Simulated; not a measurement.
# H4C: a trial structure relaxed, part 4 of 4

Where does H4C go from the start given, MgP4 type (P2_1/c, No. 14)?

DFT PBE, scalar-relativistic, plane waves, PAW. Earlier steps stand in the parts before.

## Step 5: A further run, with the input changed

Input file input.yaml:

```yaml
crystal:
  lattice:
    - [2.0113859001, -2.0115008933, 0.0196263849]
    - [2.0113859001, 2.0115008933, 0.0196263849]
    - [-0.1267797609, 0.0, 4.4957198422]
  atoms:
    - { symbol: H, position: [0.0, 0.5, 0.0] }
    - { symbol: H, position: [0.5, 0.0, 0.0] }
    - { symbol: H, position: [0.9949738854, 0.9949738854, 0.7548405963] }
    - { symbol: H, position: [0.0050261146, 0.0050261146, 0.2451594037] }
    - { symbol: C, position: [0.0, 0.0, 0.0] }
basis:
  ecutwfc: 420
kpoints:
  mp_grid: { grid: [14, 14, 8] }
hamiltonian:
  xc: pbe
  hubbard: { sites: [{ species: H, l: p, u_eff: 40.0 }] }
scf:
  occupations: { method: gaussian, width: 0.1 }
  max_iter: 50
output:
  forces: true
  eigenvalues: true
  stress: true
```

Command:

```bash
> dft run input.yaml --threads 1 --pin off --max-ram 2560MiB --backend cpu --events-out ev --progress --plain --runs-dir out
```

Standard output:

```text
Error: inconsistent input (hamiltonian.hubbard.sites[].l, hamiltonian.hubbard.sites[].shell): the file of H doesn't list 2p, and it can't be added: PBE doesn't bind the shell 2p of the free atom, whose level lies at +0.31 eV. Type an atom or ion with it (hamiltonian.pseudopotentials.projection_atoms), take another file or name another shell
```

It took 0.05 s on 1 thread of Arm Neoverse V2, shared host; peak memory 0.066 GiB.

## Step 6: Reading the log

The run ended at the input check. Its message: «inconsistent input (hamiltonian.hubbard.sites[].l, hamiltonian.hubbard.sites[].shell): the file of H doesn't list 2p, and it can't be added: PBE doesn't bind the shell 2p of the free atom, whose level lies at +0.31 eV ...»

The suspect setting: hamiltonian.hubbard.sites is [{species: H, l: p, u_eff: 40.0}]. U was placed on a shell that is absent, full or empty, where it has nothing to correct.

Fix: delete hamiltonian.hubbard.sites.

## Step 7: Results

The summary covers parts 1 to 4. Changes of volume or cell count from the first structure of part 1.

Formation energies count from the elements, computed with the same settings in runs not shown here.

Rows marked E are candidates relaxed earlier by the same steps.

```
candidate                                                             start  space group at the end  atoms  volume (Å³/atom)  energy above the lowest (meV/atom)  gap on the mesh (eV)  formation energy (eV/atom)
       E1  structure listed in a database for this formula (I-43m, No. 217)                   I-43m      5             12.54                                 0.0                  7.63                      -0.261
        A                                        MgP4 type (P2_1/c, No. 14)                    C2/m      5              7.28                               810.0                  0.00                      +0.549
       E2                                       SnF4 type (I4/mmm, No. 139)                  I4/mmm      5              7.51                               810.6                  0.00                      +0.549
```

**Reading.** E1 (I-43m) is lowest, 810 meV/atom under A. Other structures, not tried here, may lie lower. Candidate A ended in another space group than at the start: P2_1/c to C2/m. With -0.26 eV/atom the lowest lies under the elements, which doesn't yet make it stable against other compounds of them.

These are semilocal Kohn-Sham gaps, which aren't the measured quantity. Such gaps usually fall short of the measured ones.
